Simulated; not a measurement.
# CdSnTe2: single points about a listed cell

Aim: see how energy, forces, stress and gap of CdSnTe2 answer to swapped elements, distortions that keep the symmetry. Nothing is relaxed unless a step says so.

Method: DFT PBEsol, scalar-relativistic, plane waves, PAW.

**1. The starting structure**

The structure is trigonal, space group R-3m (No. 166). Conventional cell: a = 4.484 Å, b = 4.484 Å, c = 21.323 Å, α = 90.00°, β = 90.00°, γ = 120.00°. Around Cd (site symmetry -3m) lie 6 Te at 3.09 Å. Sn (site symmetry -3m) has 6 Te at 3.19 Å as nearest neighbours. Te (site symmetry 3m) has 3 Cd at 3.09 Å and 3 Sn at 3.19 Å as nearest neighbours.

Coordinates:

```
Cd Sn Te
1.0
     2.24199    1.29441    7.10762
    -2.24199    1.29441    7.10762
     0.00000   -2.58882    7.10762
Cd Sn Te
1 1 2
Direct
  0.00000 0.00000 0.00000
  0.50000 0.50000 0.50000
  0.74560 0.74560 0.74560
  0.25440 0.25440 0.25440
```

The structure comes from the Materials Project (structure only).

**2. Substitution of an element, cell strained: Sn → Ge, first probe**

The change: Ge takes all sites of Sn, and lengths are scaled by 0.980 as a first guess of the size; strain xx, yy, zz, yz, xz, xy = -2.7, -2.7, +6.3, +0.0, +0.0, +0.0 %; atoms moved by 0.15 Å root mean square, at most 0.21 Å.

Contents of input.yaml:

```yaml
crystal:
  lattice:
    - [2.1374050087, 1.2340313571, 7.4027088153]
    - [-2.1374050087, 1.2340313571, 7.4027088153]
    - [0.0, -2.4680627144, 7.4027088153]
  atoms:
    - { symbol: Cd, position: [0.0, 0.0, 0.0] }
    - { symbol: Ge, position: [0.5, 0.5, 0.5] }
    - { symbol: Te, position: [0.7555465763, 0.7555465763, 0.7555465763] }
    - { symbol: Te, position: [0.2444534237, 0.2444534237, 0.2444534237] }
basis:
  ecutwfc: 420
kpoints:
  mp_grid: { grid: [6, 6, 6] }
hamiltonian:
  xc: pbesol
scf:
  occupations: { method: gaussian, width: 0.1 }
output:
  forces: true
  stress: true
  eigenvalues: true
```

What it wrote, shortened:

```text
Warning: RAYON_NUM_THREADS=1 ignored (pool sized by the plan → 1); use --threads N
[...]
Pseudopotentials: kind: paw
Pseudopotential: Cd, paw, valence charge 20, recommended cutoff 420 eV (normal), Cd.paw
Pseudopotential: Ge, paw, valence charge 14, recommended cutoff 420 eV (normal), Ge.paw
Pseudopotential: Te, paw, valence charge 16, recommended cutoff 420 eV (normal), Te.paw
Functional definition: PBEsol
[...]
Crystal: 4 atoms, lattice volume = 117.153 Å³
Basis set: ecut = 420 eV, 2281 PW (Γ), FFT grids on a1−a3, a2−a3, a3, exchange–correlation on 60×60×108 points (8 copies of the dense FFT grid, shifted against one another)
Bands: 40, of which v1, the nominal top of the filled ones, is band 33 counted from 1 (32 counted from 0)
Symmetry: 12 space group operations
Space group: R-3m (ITA 166), of the structure as read, at distance tolerance 4.9e-5 Å
k-points: 32 of 216
[...]
SCF iter   1: F=—  HF=-26240.982100 eV  |F-HF|=—  |Δ(HF+E_count)|=         —  Δρ=3.02e-3  dr2=1.18e-2  ethr=1.77e-3  ⟨swp⟩=6.8  Hψ=5012  notcnv=0
[...]
SCF iter   6: F=-26240.978214 eV  HF=-26240.978214 eV  |F-HF|=4.47e-8  |Δ(HF+E_count)|=   9.72e-8  Δρ=6.13e-6  dr2=5.32e-8  ethr=1.52e-10  ⟨swp⟩=9.8  Hψ=5803  notcnv=0
[...]
SCF converged after 6 iterations
Free energy (F): -26240.978214 eV
[...]
E sigma→0 (E₀):  -26240.973661 eV
Entropy (-TS):   -0.009105 eV (-2.276 meV/atom)
Fermi energy:    8.840627 eV
[...]
--- Forces (eV/Å), atoms counted from 1 ---
  atom   1  Cd     0.00000000    -0.00000000     0.00000000
  atom   2  Ge     0.00000000     0.00000000     0.00000000
  atom   3  Te    -0.00000000     0.00000000    -0.34887832
  atom   4  Te     0.00000000    -0.00000000     0.34887832
[...]
--- Stress (GPa, compression-positive) ---
       -3.493225       0.000000      -0.000000
        0.000000      -3.493225       0.000000
       -0.000000       0.000000      -6.309090
  P = ⅓ Tr σ = -4.4318 GPa (-44.318 kbar)
--- Band table (eV; the first three rows and the last of 32) ---
[...]
```

Run time: 5 s. Hardware: 1 thread of an x86-64 CPU, shared host; peak memory 0.51 GiB.

**3. Substitution of an element, cell strained: Sn → Ge**

Edit input.yaml of step 2 so:

```diff
@@ -13,3 +13,3 @@
 kpoints:
-  mp_grid: { grid: [6, 6, 6] }
+  mp_grid: { grid: [12, 12, 12] }
 hamiltonian:
@@ -22 +22,2 @@
   eigenvalues: true
+  populations: true
```

What it wrote, shortened:

```text
Warning: RAYON_NUM_THREADS=1 ignored (pool sized by the plan → 1); use --threads N
[...]
[... 5 set-up lines as earlier in the session ...]
[...]
Crystal: 4 atoms, lattice volume = 117.153 Å³
Basis set: ecut = 420 eV, 2281 PW (Γ), FFT grids on a1−a3, a2−a3, a3, exchange–correlation on 60×60×108 points (8 copies of the dense FFT grid, shifted against one another)
Bands: 40, of which v1, the nominal top of the filled ones, is band 33 counted from 1 (32 counted from 0)
[... 2 set-up lines as earlier in the session ...]
k-points: 189 of 1728
[...]
SCF converged after 7 iterations
Free energy (F): -26241.025903 eV
[...]
E sigma→0 (E₀):  -26241.021917 eV
Entropy (-TS):   -0.007971 eV (-1.993 meV/atom)
Fermi energy:    8.792107 eV
[...]
--- Forces (eV/Å), atoms counted from 1 ---
  atom   1  Cd     0.00000000     0.00000000    -0.00000000
  atom   2  Ge     0.00000000    -0.00000000    -0.00000000
  atom   3  Te    -0.00000000     0.00000000    -0.31289336
  atom   4  Te     0.00000000    -0.00000000     0.31289336
[...]
--- Stress (GPa, compression-positive) ---
       -3.735728       0.000000      -0.000000
        0.000000      -3.735728       0.000000
       -0.000000       0.000000      -6.193993
  P = ⅓ Tr σ = -4.5551 GPa (-45.551 kbar)
--- Band table (eV; the first three rows and the last of 189) ---
[...]
--- Löwdin populations: 4 sites ---
  site symbol       q [e]
     0     Cd     19.0063
     1     Ge     14.0468
     2     Te     16.3350
     3     Te     16.3350
  spilling = 0.004196 (of n_electrons = 66.000000)
```

It took 34 s on 1 thread of an x86-64 CPU, shared host; peak memory 0.83 GiB.

By site:

```csv
atom,Löwdin electrons
Cd1,19.01
Ge2,14.05
Te3,16.34
Te4,16.34
```

The Löwdin counts miss 0.28 of the 66 electrons, which the atomic orbitals do not span, so they are no charges.

**4. A change within the space group**

Against the listed cell: strain xx, yy, zz, yz, xz, xy = +2.7, +2.7, -6.3, +0.0, +0.0, +0.0 %; atoms moved by 0.10 Å root mean square, at most 0.14 Å.

Contents of input.yaml:

```yaml
crystal:
  lattice:
    - [2.3029690511, 1.3296198016, 6.661259417]
    - [-2.3029690511, 1.3296198016, 6.661259417]
    - [0.0, -2.6592396033, 6.661259417]
  atoms:
    - { symbol: Cd, position: [0.0, 0.0, 0.0] }
    - { symbol: Sn, position: [0.5, 0.5, 0.5] }
    - { symbol: Te, position: [0.7389656158, 0.7389656158, 0.7389656158] }
    - { symbol: Te, position: [0.2610343842, 0.2610343842, 0.2610343842] }
basis:
  ecutwfc: 420
kpoints:
  mp_grid: { grid: [12, 12, 12] }
hamiltonian:
  xc: pbesol
scf:
  occupations: { method: gaussian, width: 0.1 }
output:
  forces: true
  stress: true
  eigenvalues: true
```

What it wrote, shortened:

```text
Warning: RAYON_NUM_THREADS=1 ignored (pool sized by the plan → 1); use --threads N
[...]
[... 2 set-up lines as earlier in the session ...]
Pseudopotential: Sn, paw, valence charge 14, recommended cutoff 420 eV (normal), Sn.paw
[... 2 set-up lines as earlier in the session ...]
[...]
Crystal: 4 atoms, lattice volume = 122.384 Å³
Basis set: ecut = 420 eV, 2393 PW (Γ), FFT grids on a1−a3, a2−a3, a3, exchange–correlation on 64×64×96 points (8 copies of the dense FFT grid, shifted against one another)
Bands: 40, of which v1, the nominal top of the filled ones, is band 33 counted from 1 (32 counted from 0)
[... 1 set-up line as earlier in the session ...]
Space group: R-3m (ITA 166), of the structure as read, at distance tolerance 5.0e-5 Å
k-points: 189 of 1728
[...]
SCF iter   1: F=—  HF=-27937.739854 eV  |F-HF|=—  |Δ(HF+E_count)|=         —  Δρ=3.56e-3  dr2=1.83e-2  ethr=1.77e-3  ⟨swp⟩=8.1  Hψ=31724  notcnv=0  defer=4
[...]
SCF iter   6: F=-27937.733901 eV  HF=-27937.733901 eV  |F-HF|=1.05e-8  |Δ(HF+E_count)|=   7.44e-8  Δρ=3.55e-6  dr2=2.00e-8  ethr=1.52e-10  ⟨swp⟩=10.2  Hψ=34731  notcnv=0
[...]
SCF converged after 6 iterations
Free energy (F): -27937.733901 eV
[...]
E sigma→0 (E₀):  -27937.731876 eV
Entropy (-TS):   -0.004051 eV (-1.013 meV/atom)
Fermi energy:    9.395363 eV
[...]
--- Forces (eV/Å), atoms counted from 1 ---
  atom   1  Cd     0.00000000     0.00000000     0.00000000
  atom   2  Sn    -0.00000000     0.00000000    -0.00000000
  atom   3  Te    -0.00000000    -0.00000000     0.65379754
  atom   4  Te     0.00000000     0.00000000    -0.65379754
[...]
--- Stress (GPa, compression-positive) ---
       -3.335824       0.000000       0.000000
        0.000000      -3.335824      -0.000000
        0.000000      -0.000000      -0.838146
  P = ⅓ Tr σ = -2.5033 GPa (-25.033 kbar)
--- Band table (eV; the first three rows and the last of 189) ---
[...]
```

It took 28 s on 1 thread of an x86-64 CPU, shared host; peak memory 0.9 GiB.

**5. One element swapped, cell strained: Sn → Ge, first probe**

The change: Ge takes all sites of Sn, and lengths are scaled by 0.980 as a first guess of the size; strain xx, yy, zz, yz, xz, xy = -3.0, -3.0, -3.0, +0.0, +0.0, +0.0 %.

Contents of input.yaml:

```yaml
crystal:
  lattice:
    - [2.1294764924, 1.2294538261, 6.7509334464]
    - [-2.1294764924, 1.2294538261, 6.7509334464]
    - [0.0, -2.4589076523, 6.7509334464]
  atoms:
    - { symbol: Cd, position: [0.0, 0.0, 0.0] }
    - { symbol: Ge, position: [0.5, 0.5, 0.5] }
    - { symbol: Te, position: [0.745598, 0.745598, 0.745598] }
    - { symbol: Te, position: [0.254402, 0.254402, 0.254402] }
basis:
  ecutwfc: 420
kpoints:
  mp_grid: { grid: [6, 6, 6] }
hamiltonian:
  xc: pbesol
scf:
  occupations: { method: gaussian, width: 0.1 }
output:
  forces: true
  stress: true
  eigenvalues: true
```

What it wrote, shortened:

```text
[...]
SCF converged after 7 iterations
Free energy (F): -26241.157022 eV
[...]
E sigma→0 (E₀):  -26241.155264 eV
Entropy (-TS):   -0.003515 eV (-0.879 meV/atom)
Fermi energy:    10.392872 eV
[...]
--- Forces (eV/Å), atoms counted from 1 ---
  atom   1  Cd    -0.00000000     0.00000000    -0.00000000
  atom   2  Ge    -0.00000000     0.00000000    -0.00000000
  atom   3  Te    -0.00000000    -0.00000000     0.76538527
  atom   4  Te     0.00000000     0.00000000    -0.76538527
[...]
--- Stress (GPa, compression-positive) ---
        0.283222       0.000000       0.000000
        0.000000       0.283222       0.000000
        0.000000       0.000000       0.136918
  P = ⅓ Tr σ = 0.2345 GPa (2.345 kbar)
--- Band table (eV; the first three rows and the last of 32) ---
[...]
```

Wall time 4.7 s (1 thread of an x86-64 CPU, shared host); peak memory 0.5 GiB.

**6. One element swapped, cell strained: Sn → Ge**

Edit input.yaml of step 5 so:

```diff
@@ -13,3 +13,3 @@
 kpoints:
-  mp_grid: { grid: [6, 6, 6] }
+  mp_grid: { grid: [12, 12, 12] }
 hamiltonian:
```

What it wrote, shortened:

```text
Warning: RAYON_NUM_THREADS=1 ignored (pool sized by the plan → 1); use --threads N
[...]
[... 5 set-up lines as earlier in the session ...]
[...]
Crystal: 4 atoms, lattice volume = 106.047 Å³
Basis set: ecut = 420 eV, 2069 PW (Γ), FFT grids on a1−a3, a2−a3, a3, exchange–correlation on 60×60×100 points (8 copies of the dense FFT grid, shifted against one another)
Bands: 40, of which v1, the nominal top of the filled ones, is band 33 counted from 1 (32 counted from 0)
[... 1 set-up line as earlier in the session ...]
Space group: R-3m (ITA 166), of the structure as read, at distance tolerance 4.7e-5 Å
k-points: 189 of 1728
[...]
SCF iter   1: F=—  HF=-26241.185709 eV  |F-HF|=—  |Δ(HF+E_count)|=         —  Δρ=3.58e-3  dr2=1.34e-2  ethr=1.77e-3  ⟨swp⟩=7.1  Hψ=29995  notcnv=0  defer=7
[...]
SCF iter   8: F=-26241.181121 eV  HF=-26241.181121 eV  |F-HF|=1.13e-8  |Δ(HF+E_count)|=   2.19e-8  Δρ=2.51e-6  dr2=1.68e-8  ethr=1.52e-10  ⟨swp⟩=8.9  Hψ=30299  notcnv=0
[...]
SCF converged after 8 iterations
Free energy (F): -26241.181121 eV
[...]
E sigma→0 (E₀):  -26241.178852 eV
Entropy (-TS):   -0.004538 eV (-1.135 meV/atom)
Fermi energy:    10.352517 eV
[...]
--- Forces (eV/Å), atoms counted from 1 ---
  atom   1  Cd    -0.00000000     0.00000000     0.00000000
  atom   2  Ge    -0.00000000     0.00000000     0.00000000
  atom   3  Te    -0.00000000    -0.00000000     0.80889333
  atom   4  Te     0.00000000     0.00000000    -0.80889333
[...]
--- Stress (GPa, compression-positive) ---
        0.138703       0.000000       0.000000
        0.000000       0.138703      -0.000000
        0.000000      -0.000000       0.256327
  P = ⅓ Tr σ = 0.1779 GPa (1.779 kbar)
--- Band table (eV; the first three rows and the last of 189) ---
[...]
```

Run time: 26 s. Hardware: 1 thread of an x86-64 CPU, shared host; peak memory 0.83 GiB.

**7. A distortion that keeps the symmetry**

The change: strain xx, yy, zz, yz, xz, xy = -3.2, -3.2, -1.7, +0.0, +0.0, +0.0 %; atoms moved by 0.25 Å root mean square, at most 0.35 Å.

Contents of input.yaml:

```yaml
crystal:
  lattice:
    - [2.1709384364, 1.2533918906, 6.9889916745]
    - [-2.1709384364, 1.2533918906, 6.9889916745]
    - [0.0, -2.5067837814, 6.9889916745]
  atoms:
    - { symbol: Cd, position: [0.0, 0.0, 0.0] }
    - { symbol: Sn, position: [0.5, 0.5, 0.5] }
    - { symbol: Te, position: [0.7290170395, 0.7290170395, 0.7290170395] }
    - { symbol: Te, position: [0.2709829605, 0.2709829605, 0.2709829605] }
basis:
  ecutwfc: 420
kpoints:
  mp_grid: { grid: [12, 12, 12] }
hamiltonian:
  xc: pbesol
scf:
  occupations: { method: gaussian, width: 0.1 }
output:
  forces: true
  stress: true
  eigenvalues: true
  populations: true
```

What it wrote, shortened:

```text
Warning: RAYON_NUM_THREADS=1 ignored (pool sized by the plan → 1); use --threads N
[...]
[... 5 set-up lines as earlier in the session ...]
[...]
Crystal: 4 atoms, lattice volume = 114.104 Å³
Basis set: ecut = 420 eV, 2231 PW (Γ), FFT grids on a1−a3, a2−a3, a3, exchange–correlation on 60×60×100 points (8 copies of the dense FFT grid, shifted against one another)
Bands: 40, of which v1, the nominal top of the filled ones, is band 33 counted from 1 (32 counted from 0)
[... 2 set-up lines as earlier in the session ...]
k-points: 189 of 1728
[...]
SCF converged after 6 iterations
Free energy (F): -27937.174306 eV
[...]
E sigma→0 (E₀):  -27937.172381 eV
Entropy (-TS):   -0.003850 eV (-0.962 meV/atom)
Fermi energy:    10.565232 eV
[...]
--- Forces (eV/Å), atoms counted from 1 ---
  atom   1  Cd    -0.00000000     0.00000000    -0.00000000
  atom   2  Sn    -0.00000000     0.00000000    -0.00000000
  atom   3  Te     0.00000000    -0.00000000     2.32714080
  atom   4  Te     0.00000000     0.00000000    -2.32714080
[...]
--- Stress (GPa, compression-positive) ---
        4.427520       0.000000       0.000000
        0.000000       4.427520       0.000000
        0.000000       0.000000       2.369861
  P = ⅓ Tr σ = 3.7416 GPa (37.416 kbar)
--- Band table (eV; the first three rows and the last of 189) ---
[...]
--- Löwdin populations: 4 sites ---
  site symbol       q [e]
     0     Cd     18.8166
     1     Sn     13.8809
     2     Te     16.4908
     3     Te     16.4908
  spilling = 0.004861 (of n_electrons = 66.000000)
```

Run time: 32 s. Hardware: 1 thread of an x86-64 CPU, shared host; peak memory 0.84 GiB.

Site by site:

```csv
atom,Löwdin electrons
Cd1,18.82
Sn2,13.88
Te3,16.49
Te4,16.49
```

The Löwdin counts miss 0.32 of the 66 electrons, which the atomic orbitals do not span, so they are no charges.

**8. Summary of results**

| step | case | energy (meV/atom) | pressure (GPa) | largest force (eV/Å) | gap on the mesh (eV) |
| --- | --- | --- | --- | --- | --- |
| 3 | substitution of an element, cell strained: Sn → Ge | n/a | -4.6 | 0.31 | 0.00 |
| 4 | a change within the space group | +0.0 | -2.5 | 0.65 | 0.00 |
| 6 | one element swapped, cell strained: Sn → Ge | n/a | 0.2 | 0.81 | 0.00 |
| 7 | a distortion that keeps the symmetry | +139.9 | 3.7 | 2.33 | 0.00 |

Energies are counted from step 4, with the smearing taken to zero. Other atoms or functionals have another zero of energy (n/a). A gap of 0.00 means none on the mesh at this level.

What this shows: Among the distorted cells of the listed formula and level the largest force, 2.33 eV/Å, comes in step 7, shared by 2 atoms. The distorted cells of the listed formula and level show no gap on the mesh. The runs treat Te without spin-orbit coupling.
